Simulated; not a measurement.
**CoPd3: one candidate structure**

Aim: relax CoPd3 from this start, structure listed in a database for this formula (P6_3/mmc, No. 194), and see where it ends.

Method: DFT PBE, scalar-relativistic, plane waves, PAW.

### 1 The structure to begin with

The structure is hexagonal, space group P6_3/mmc (No. 194). The conventional cell has a = 5.493 Å, b = 5.493 Å, c = 4.465 Å, α = 90.00°, β = 90.00°, γ = 120.00°. Co (site symmetry -6m2) is surrounded by 12 Pd at 2.72 to 2.75 Å. Around Pd (site symmetry mm2) lie 8 Pd at 2.70 to 2.80 Å and 4 Co at 2.72 to 2.75 Å.

Coordinates:

```cif
data_structure
_symmetry_space_group_name_H-M 'P 1'
_symmetry_Int_Tables_number 1
_cell_length_a 5.4929
_cell_length_b 5.4929
_cell_length_c 4.4652
_cell_angle_alpha 90.000
_cell_angle_beta 90.000
_cell_angle_gamma 120.000
_cell_volume 116.68
loop_
_atom_site_label
_atom_site_type_symbol
_atom_site_fract_x
_atom_site_fract_y
_atom_site_fract_z
_atom_site_occupancy
Co1 Co 0.66667 0.33333 0.25000 1
Co2 Co 0.33333 0.66667 0.75000 1
Pd1 Pd 0.33955 0.16978 0.75000 1
Pd2 Pd 0.83022 0.16978 0.75000 1
Pd3 Pd 0.83022 0.66045 0.75000 1
Pd4 Pd 0.66045 0.83022 0.25000 1
Pd5 Pd 0.16978 0.83022 0.25000 1
Pd6 Pd 0.16978 0.33955 0.25000 1
```

### 2 A first look at the start

input.yaml reads:

```yaml
crystal:
  lattice:
    - [5.4929139719, 0.0, 0.0]
    - [-2.746456986, 4.7570030405, 0.0]
    - [0.0, 0.0, 4.465216]
  atoms:
    - { symbol: Co, position: [0.66666667, 0.33333333, 0.25], spin: 3.0 }
    - { symbol: Co, position: [0.33333333, 0.66666667, 0.75], spin: 3.0 }
    - { symbol: Pd, position: [0.339552, 0.169776, 0.75] }
    - { symbol: Pd, position: [0.830224, 0.169776, 0.75] }
    - { symbol: Pd, position: [0.830224, 0.660448, 0.75] }
    - { symbol: Pd, position: [0.660448, 0.830224, 0.25] }
    - { symbol: Pd, position: [0.169776, 0.830224, 0.25] }
    - { symbol: Pd, position: [0.169776, 0.339552, 0.25] }
basis:
  ecutwfc: 420
kpoints:
  mp_grid: { grid: [6, 6, 4] }
hamiltonian:
  xc: pbe
scf:
  occupations: { method: gaussian, width: 0.1 }
  lower_state_search: "off"
output:
  forces: true
  stress: true
  eigenvalues: true
  populations: true
magnetization:
  spin_polarized: true
```

On the command line:

```
dft run input.yaml --threads 1 --pin off --max-ram 2560MiB --backend cpu --events-out ev --progress --plain --runs-dir out
```

The log of the run:

```text
Warning: RAYON_NUM_THREADS=1 ignored (pool sized by the plan → 1); use --threads N
Engine: dft, x86_64-unknown-linux-gnu
Pseudopotentials: kind: paw
Pseudopotential: Co, paw, valence charge 17, recommended cutoff 420 eV (normal), Co.paw
Pseudopotential: Pd, paw, valence charge 18, recommended cutoff 420 eV (normal), Pd.paw
Functional definition: PBE
  parameter kappa = 0.804
  parameter beta = 0.06672455060314922
  exchange = pbe_x(kappa = kappa, mu = beta*pi^2/3)
  correlation = pbe_c(beta = beta)
Crystal: 8 atoms, lattice volume = 116.675 Å³
Basis set: ecut = 420 eV, 2301 PW (Γ), exchange–correlation on 80×80×60 points (8 copies of the dense FFT grid, shifted against one another)
Bands: 89, of which v1, the nominal top of the filled ones, is band 71 counted from 1 (70 counted from 0)
Symmetry: 24 space group operations
Space group: P63/mmc (ITA 194), of the structure as read, at distance tolerance 4.9e-5 Å
Magnetic group: BNS 194.263 (UNI 1493), of the structure as read, at distance tolerance 4.9e-5 Å
k-points: 21 of 144
Non-local potential: Co, projectors of the file, l = 0: 3, l = 1: 2, l = 2: 3, l = 3: 1
Non-local potential: Pd, projectors of the file, l = 0: 2, l = 1: 2, l = 2: 2, l = 3: 1
PAW form: soft (Blöchl's): semilocal exchange-correlation on the pseudo side does not see the compensation charge
PAW one-centre angular grid: Co, 590 points (default); XC on 64 Gauss nodes
PAW one-centre angular grid: Pd, 590 points (default); XC on 64 Gauss nodes
Initial density: superposition of atomic densities (chi_scale 0.1, normalization cell)
Starting moments: Σ|m| = 6 μB on 2 of 8 sites
Initial wavefunctions: pseudopotential atomic-orbital guess
Functional: x = pbe(κ = 0.804, μ = 0.2195149727645171), c = pbe(β = 0.06672455060314922)
SCF iter   1: F=—  HF=-52113.497471 eV  |F-HF|=—  |Δ(HF+E_count)|=         —  Δρ=3.52e-1 (↑1.19e-1 ↓3.52e-1)  dr2=2.38e2  dr2_m=2.80e1  M=0.716 μB ∫|m|=0.777 μB  β_m=0.30  ethr=3.10e-3  ⟨swp⟩=5.5  Hψ=13481  notcnv=0  defer=59
preconditioner: auto → Kerker (q_TF=auto, 2.819 Å⁻¹)  [metal: Δε(μ)=0.019 eV  Ē_g=8.782 eV  σ=0.100 eV  W_gap=0.11  n_scr=46 (ndim 8)  ℏωp=30.4 eV  f_vac=0.000  D(μ)=12.61/eV (n_scr^D=150)]
spin=Collinear: Kerker preconditioning applied to the charge; magnetization (m = ρ↑ − ρ↓) channel mixes plain (no charge-response kernel on spin).
SCF iter   2: F=—  HF=-52098.619469 eV  |F-HF|=—  |Δ(HF+E_count)|=    1.49e1  Δρ=2.17e-1 (↑1.47e-1 ↓2.17e-1)  dr2=1.01e2  dr2_m=1.64e0  M=8.059 μB ∫|m|=8.313 μB  β_m=0.30  ethr=3.10e-3  ⟨swp⟩=3.1  Hψ=8320  notcnv=0  defer=405
SCF iter   3: F=—  HF=-52090.427608 eV  |F-HF|=—  |Δ(HF+E_count)|=    8.19e0  Δρ=1.38e-1 (↑5.80e-2 ↓1.38e-1)  dr2=2.57e1  dr2_m=8.39e0  M=4.272 μB ∫|m|=4.601 μB  β_m=0.30  ethr=3.10e-3  ⟨swp⟩=3.0  Hψ=7920  notcnv=0  defer=406
SCF iter   4: F=—  HF=-52090.424350 eV  |F-HF|=—  |Δ(HF+E_count)|=   3.26e-3  Δρ=1.14e-1 (↑6.97e-2 ↓1.14e-1)  dr2=3.42e1  dr2_m=7.47e-1  M=7.680 μB ∫|m|=7.984 μB  β_m=0.30  ethr=3.10e-3  ⟨swp⟩=2.4  Hψ=6125  notcnv=0  defer=377
SCF iter   5: F=—  HF=-52089.052045 eV  |F-HF|=—  |Δ(HF+E_count)|=    1.37e0  Δρ=1.30e-1 (↑3.16e-2 ↓1.30e-1)  dr2=1.25e1  dr2_m=6.81e0  M=4.940 μB ∫|m|=5.404 μB  β_m=0.30  ethr=3.10e-3  ⟨swp⟩=2.2  Hψ=6019  notcnv=0  defer=399
SCF iter   6: F=—  HF=-52089.004257 eV  |F-HF|=—  |Δ(HF+E_count)|=   4.78e-2  Δρ=4.74e-2 (↑4.74e-2 ↓3.88e-2)  dr2=8.16e0  dr2_m=4.51e-2  M=7.331 μB ∫|m|=7.660 μB  β_m=0.30  ethr=3.10e-3  ⟨swp⟩=2.0  Hψ=4633  notcnv=0  defer=383
SCF iter   7: F=—  HF=-52088.701122 eV  |F-HF|=—  |Δ(HF+E_count)|=   3.03e-1  Δρ=3.80e-2 (↑3.80e-2 ↓1.94e-2)  dr2=5.67e-1  dr2_m=8.59e-1  M=6.577 μB ∫|m|=7.023 μB  β_m=0.30  ethr=3.10e-3  ⟨swp⟩=2.0  Hψ=4439  notcnv=0  defer=384
SCF iter   8: F=—  HF=-52088.801205 eV  |F-HF|=—  |Δ(HF+E_count)|=   1.00e-1  Δρ=5.11e-2 (↑2.98e-2 ↓5.11e-2)  dr2=5.83e-1  dr2_m=1.74e0  M=6.103 μB ∫|m|=6.616 μB  β_m=0.30  ethr=3.99e-4  ⟨swp⟩=1.6  Hψ=3721  notcnv=0  defer=384
SCF iter   9: F=—  HF=-52088.919266 eV  |F-HF|=—  |Δ(HF+E_count)|=   1.18e-1  Δρ=4.90e-2 (↑2.01e-2 ↓4.90e-2)  dr2=1.05e0  dr2_m=1.27e0  M=5.956 μB ∫|m|=6.497 μB  β_m=0.30  ethr=3.99e-4  ⟨swp⟩=1.0  Hψ=3597  notcnv=0  defer=379
Mixer restart at iter 9: flushing history
spin-set hold released at iteration 9 (the charge has settled, or the pull on large starting moments outlasts its swing): the magnetisation degrees of freedom join the quasi-Newton model from the next iteration; the mixer history was flushed
SCF iter  10: F=—  HF=-52089.039957 eV  |F-HF|=—  |Δ(HF+E_count)|=   1.21e-1  Δρ=2.38e-2 (↑2.22e-2 ↓2.38e-2)  dr2=2.08e0  dr2_m=5.21e-3  M=6.555 μB ∫|m|=7.034 μB  β_m=0.26  ethr=3.99e-4  ⟨swp⟩=2.0  Hψ=4776  notcnv=0  defer=379
SCF iter  11: F=—  HF=-52089.019092 eV  |F-HF|=—  |Δ(HF+E_count)|=   2.09e-2  Δρ=5.56e-2 (↑1.21e-2 ↓5.56e-2)  dr2=2.35e0  dr2_m=1.21e0  M=5.768 μB ∫|m|=6.338 μB  β_m=0.05  ethr=3.99e-4  ⟨swp⟩=2.1  Hψ=5347  notcnv=0  defer=376
SCF iter  12: F=—  HF=-52088.966581 eV  |F-HF|=—  |Δ(HF+E_count)|=   5.25e-2  Δρ=1.62e-2 (↑1.62e-2 ↓6.44e-3)  dr2=8.72e-2  dr2_m=1.31e-1  M=6.212 μB ∫|m|=6.743 μB  β_m=0.22  ethr=3.99e-4  ⟨swp⟩=2.0  Hψ=4266  notcnv=0  defer=376
SCF iter  13: F=—  HF=-52089.001638 eV  |F-HF|=—  |Δ(HF+E_count)|=   3.51e-2  Δρ=1.16e-2 (↑4.94e-3 ↓1.16e-2)  dr2=7.77e-2  dr2_m=7.26e-2  M=5.983 μB ∫|m|=6.553 μB  β_m=0.28  ethr=6.14e-5  ⟨swp⟩=1.6  Hψ=4147  notcnv=0  defer=376
SCF iter  14: F=—  HF=-52089.004639 eV  |F-HF|=—  |Δ(HF+E_count)|=   3.00e-3  Δρ=2.83e-3 (↑9.26e-4 ↓2.83e-3)  dr2=8.60e-3  dr2_m=1.29e-3  M=6.004 μB ∫|m|=6.580 μB  β_m=0.64  ethr=5.47e-5  ⟨swp⟩=1.4  Hψ=3870  notcnv=0  defer=371
SCF iter  15: F=—  HF=-52089.005815 eV  |F-HF|=—  |Δ(HF+E_count)|=   1.18e-3  Δρ=4.16e-3 (↑4.32e-4 ↓4.16e-3)  dr2=2.05e-2  dr2_m=4.02e-3  M=6.010 μB ∫|m|=6.583 μB  β_m=0.82  ethr=6.06e-6  ⟨swp⟩=1.0  Hψ=3548  notcnv=0  defer=371
SCF iter  16: F=—  HF=-52089.005281 eV  |F-HF|=—  |Δ(HF+E_count)|=   5.34e-4  Δρ=2.86e-4 (↑8.72e-5 ↓2.86e-4)  dr2=7.81e-5  dr2_m=2.07e-5  M=5.984 μB ∫|m|=6.558 μB  β_m=0.86  ethr=6.06e-6  ⟨swp⟩=1.1  Hψ=3376  notcnv=0  defer=371
SCF iter  17: F=—  HF=-52089.005359 eV  |F-HF|=—  |Δ(HF+E_count)|=   7.78e-5  Δρ=8.19e-4 (↑1.76e-4 ↓8.19e-4)  dr2=9.94e-4  dr2_m=1.14e-4  M=5.976 μB ∫|m|=6.550 μB  β_m=0.86  ethr=5.50e-8  ⟨swp⟩=2.0  Hψ=6351  notcnv=0  defer=371
SCF iter  18: F=—  HF=-52089.005333 eV  |F-HF|=—  |Δ(HF+E_count)|=   2.53e-5  Δρ=2.37e-4 (↑4.71e-5 ↓2.37e-4)  dr2=6.78e-5  dr2_m=1.09e-5  M=5.987 μB ∫|m|=6.559 μB  β_m=0.83  ethr=5.50e-8  ⟨swp⟩=2.0  Hψ=6349  notcnv=0  defer=371
SCF iter  19: F=—  HF=-52089.005335 eV  |F-HF|=—  |Δ(HF+E_count)|=   1.16e-6  Δρ=1.61e-4 (↑2.24e-5 ↓1.61e-4)  dr2=3.72e-5  dr2_m=5.26e-6  M=5.986 μB ∫|m|=6.558 μB  β_m=0.91  ethr=4.77e-8  ⟨swp⟩=1.1  Hψ=3371  notcnv=0  defer=371
SCF iter  20: F=—  HF=-52089.005334 eV  |F-HF|=—  |Δ(HF+E_count)|=   8.01e-7  Δρ=6.16e-5 (↑8.72e-6 ↓6.16e-5)  dr2=5.64e-6  dr2_m=7.61e-7  M=5.985 μB ∫|m|=6.558 μB  β_m=0.72  ethr=2.62e-8  ⟨swp⟩=1.0  Hψ=3367  notcnv=0  defer=371
SCF iter  21: F=—  HF=-52089.005334 eV  |F-HF|=—  |Δ(HF+E_count)|=   1.83e-7  Δρ=1.00e-5 (↑1.27e-6 ↓1.00e-5)  dr2=1.41e-7  dr2_m=2.50e-8  M=5.984 μB ∫|m|=6.557 μB  β_m=0.86  ethr=3.97e-9  ⟨swp⟩=1.0  Hψ=3369  notcnv=0  defer=371
SCF iter  22: F=-52089.005333 eV  HF=-52089.005334 eV  |F-HF|=7.78e-8  |Δ(HF+E_count)|=   2.18e-9  Δρ=8.15e-6 (↑6.25e-7 ↓8.15e-6)  dr2=8.99e-8  dr2_m=1.63e-8  M=5.984 μB ∫|m|=6.557 μB  ethr=7.04e-11  ⟨swp⟩=9.8  Hψ=15487  notcnv=0
SCF 1 converged in 22 iterations: F = -52089.005333 eV  dr2 = 8.99e-8
SCF converged after 22 iterations
Magnetization: 5.9840 μB (73.9920 up, 68.0080 down)
Absolute magnetization: 6.5572 μB (∫|ρ↑−ρ↓|, with the PAW one-centre terms)
Spin contamination: 0.1795 ħ² per cell (⟨S²⟩ above its minimum at these occupations)
Per-site moments (μB) at R_I (Å): [(2.1553237423264955, 1.122571625845167), (2.1553237423264946, 1.122571625845167), (0.3204292318033069, 1.1117778723270515), (0.3204292318033071, 1.1117778723270515), (0.32042923180330735, 1.1117778723270517), (0.32042923180330773, 1.1117778723270517), (0.3204292318033077, 1.1117778723270515), (0.32042923180330796, 1.1117778723270515)]
Free energy (F): -52089.005333 eV
Harris-Foulkes:  -52089.005334 eV  (|F-HF|=7.78e-8)
Internal energy: -52088.941609 eV  (E = F + TS)
E sigma→0 (E₀):  -52088.973471 eV
Entropy (-TS):   -0.063725 eV (-7.966 meV/atom)
Fermi energy:    18.537501 eV
--- Per-component energies (eV) ---
  E_band       = -1473.286282
  E_kinetic    = 3976.551210
  E_local      = -16904.340290  (includes V_loc(G=0)·N_el)
  E_nonlocal   = 2218.416415
  E_hartree    = 6933.547866
  E_xc         = -1325.813342
  E_vxc        = -1674.338793  (∫ρ·V_xc dr)
  E_paw        = -25534.074901  (= ΣΔE_a)
  E_vpaw       = -2956.684344  (= ΣTr[D̂ρ^β])
  E_aug_tail   = 0.001434  (compensation charges beyond the density's cutoff)
  E_ewald      = -21453.230001
  E_smearing   = -0.063725  (= −TS)
  E_closure    = 0.000000  (closes the sum)
  Σ components = -52089.005333   (vs F -52089.005333, Δ=0.00e0)
--- Forces (eV/Å), atoms counted from 1 ---
  atom   1  Co    -0.00000000     0.00000000     0.00000000
  atom   2  Co     0.00000000    -0.00000000     0.00000000
  atom   3  Pd     0.00451602     0.00260733     0.00000000
  atom   4  Pd    -0.00451602     0.00260733     0.00000000
  atom   5  Pd     0.00000000    -0.00521465     0.00000000
  atom   6  Pd    -0.00451602    -0.00260733     0.00000000
  atom   7  Pd     0.00451602    -0.00260733     0.00000000
  atom   8  Pd    -0.00000000     0.00521465     0.00000000
  max |Σ_I F_I| component: 1.73e-17 eV/Å
--- Stress (GPa, compression-positive) ---
       -1.282833       0.000000       0.000000
       -0.000000      -1.282833       0.000000
        0.000000       0.000000      -0.992929
  P = ⅓ Tr σ = -1.1862 GPa (-11.862 kbar)
--- Band table (eV; the first three rows and the last of 42) ---
  k-point 0 ↑: bands = ["-77.9922", "-77.9920", "-65.8715", "-65.8358", "-65.8336", "-65.8336", "-65.8161", "-65.8161", "-41.3055", "-41.3049", "-41.2203", "-41.2203", "-41.2197", "-41.2197", "-31.7635", "-31.7248", "-31.7021", "-31.6524", "-31.6524", "-31.6362", "-31.6362", "-31.6256", "-31.6256", "-31.5477", "-31.4964", "-31.4964", "-31.4593", "-31.4514", "-31.4400", "-31.4400", "-31.4317", "-31.4317", "11.0112", "13.0644", "13.2786", "13.4526", "13.4526", "13.5041", "13.5152", "13.8408", "13.8408", "13.8785", "13.8785", "15.3663", "15.3663", "15.4114", "15.5471", "15.5995", "15.6018", "15.6018", "15.7589", "15.7589", "15.9118", "15.9118", "16.1028", "16.1122", "16.1122", "16.2083", "16.2083", "16.2283", "16.2283", "16.3548", "17.6207", "17.6207", "17.6732", "17.6732", "17.7072", "17.7072", "17.7762", "17.7762", "18.2266", "18.3332", "18.4597", "19.0412", "20.1690", "20.4588", "20.4588", "21.8010", "22.3617", "22.3617", "24.7545", "27.1892", "27.4904", "27.4904", "27.6354", "28.0410", "28.0410", "29.9802", "31.0654"]
  k-point 1 ↑: bands = ["-77.9921", "-77.9920", "-65.8663", "-65.8410", "-65.8311", "-65.8311", "-65.8187", "-65.8187", "-41.3053", "-41.3049", "-41.2202", "-41.2202", "-41.2198", "-41.2198", "-31.7599", "-31.7394", "-31.6920", "-31.6920", "-31.6618", "-31.6618", "-31.6582", "-31.5629", "-31.5629", "-31.5337", "-31.4934", "-31.4922", "-31.4922", "-31.4655", "-31.4403", "-31.4403", "-31.4324", "-31.4324", "11.5515", "12.8112", "13.3253", "13.3335", "13.3582", "13.3582", "13.6281", "13.6281", "14.2748", "14.5440", "14.5440", "14.5519", "14.5931", "14.5931", "15.4236", "15.4915", "15.4915", "15.6127", "15.6127", "15.7476", "15.7649", "15.7649", "16.2455", "16.3243", "16.3243", "16.5164", "16.5164", "17.1734", "17.3557", "17.3557", "17.4323", "17.4323", "17.5261", "17.5992", "17.5992", "17.6705", "17.6705", "17.7295", "18.0281", "18.0281", "18.3238", "18.4362", "19.9640", "19.9640", "19.9697", "21.5587", "21.8840", "21.8840", "25.9226", "26.4133", "26.4998", "26.4998", "26.6140", "26.6140", "27.6148", "31.3874", "31.3874"]
  k-point 2 ↑: bands = ["-77.9920", "-77.9920", "-65.8537", "-65.8537", "-65.8249", "-65.8249", "-65.8249", "-65.8249", "-41.3050", "-41.3050", "-41.2200", "-41.2200", "-41.2200", "-41.2200", "-31.7512", "-31.7512", "-31.6960", "-31.6960", "-31.6960", "-31.6960", "-31.5748", "-31.5748", "-31.5066", "-31.5066", "-31.5066", "-31.5066", "-31.4997", "-31.4997", "-31.4381", "-31.4381", "-31.4381", "-31.4381", "12.7096", "12.7096", "13.0865", "13.0865", "13.5000", "13.5000", "13.5000", "13.5000", "14.3670", "14.3670", "14.3670", "14.3670", "14.3699", "14.3699", "15.4518", "15.4518", "15.5197", "15.5197", "15.5197", "15.5197", "16.2576", "16.2576", "16.2576", "16.2576", "16.6487", "16.6487", "17.2128", "17.2128", "17.2722", "17.2722", "17.2722", "17.2722", "17.4706", "17.4706", "17.4706", "17.4706", "17.8979", "17.8979", "17.8979", "17.8979", "18.3793", "18.3793", "20.4634", "20.4634", "20.4634", "20.4634", "20.6615", "20.6615", "25.4436", "25.4436", "25.8584", "25.8584", "25.8584", "25.8584", "32.1771", "32.1771", "33.6773"]
  k-point 20 ↓: bands = ["-75.4784", "-75.4784", "-65.5667", "-65.5667", "-65.5595", "-65.5595", "-65.5485", "-65.5485", "-38.8019", "-38.8019", "-38.7846", "-38.7846", "-38.7845", "-38.7845", "-31.3984", "-31.3984", "-31.3921", "-31.3921", "-31.3652", "-31.3652", "-31.3109", "-31.3109", "-31.2865", "-31.2865", "-31.2431", "-31.2431", "-31.2189", "-31.2189", "-31.1856", "-31.1856", "-31.1753", "-31.1753", "13.9279", "13.9279", "13.9470", "13.9470", "14.3437", "14.3437", "14.8296", "14.8296", "14.8648", "14.8648", "14.9267", "14.9267", "15.1077", "15.1077", "15.3567", "15.3567", "15.5753", "15.5753", "15.9553", "15.9553", "16.1336", "16.1336", "16.1597", "16.1597", "16.6590", "16.6590", "17.1375", "17.1375", "17.4174", "17.4174", "17.5950", "17.5950", "18.2091", "18.2091", "18.5742", "18.5742", "18.6966", "18.6966", "18.7082", "18.7082", "19.0524", "19.0524", "19.2788", "19.2788", "19.3804", "19.3804", "24.7194", "24.7194", "26.4785", "26.4785", "27.2338", "27.2338", "32.1204", "32.1204", "32.2789", "32.2789", "32.5138"]
--- Löwdin populations: 8 sites ---
  site symbol       q [e]    m [muB]
     0     Co     17.1836     2.1452
     1     Co     17.1836     2.1452
     2     Pd     17.4073     0.3308
     3     Pd     17.4073     0.3308
     4     Pd     17.4073     0.3308
     5     Pd     17.4073     0.3308
     6     Pd     17.4073     0.3308
     7     Pd     17.4073     0.3308
  spilling = 0.022457 (of n_electrons = 142.000000)
```

It took 30 s on 1 thread of AMD EPYC 9B14 (Zen 4), shared host; peak memory 0.67 GiB.

Site by site:

```tsv
atom	moment in the atom's sphere (μB)	Löwdin electrons
Co1	2.16	17.18
Co2	2.16	17.18
Pd3	0.32	17.41
Pd4	0.32	17.41
Pd5	0.32	17.41
Pd6	0.32	17.41
Pd7	0.32	17.41
Pd8	0.32	17.41
```

The Löwdin counts miss 3.19 of the 142 electrons, which the atomic orbitals do not span, so they are no charges.

The probe gives pressure -1.2 GPa, largest force 0.01 eV/Å, gap on this mesh none (metal). By this gap the next run takes a mesh of 12×12×8.

[end of part 1 of 3]
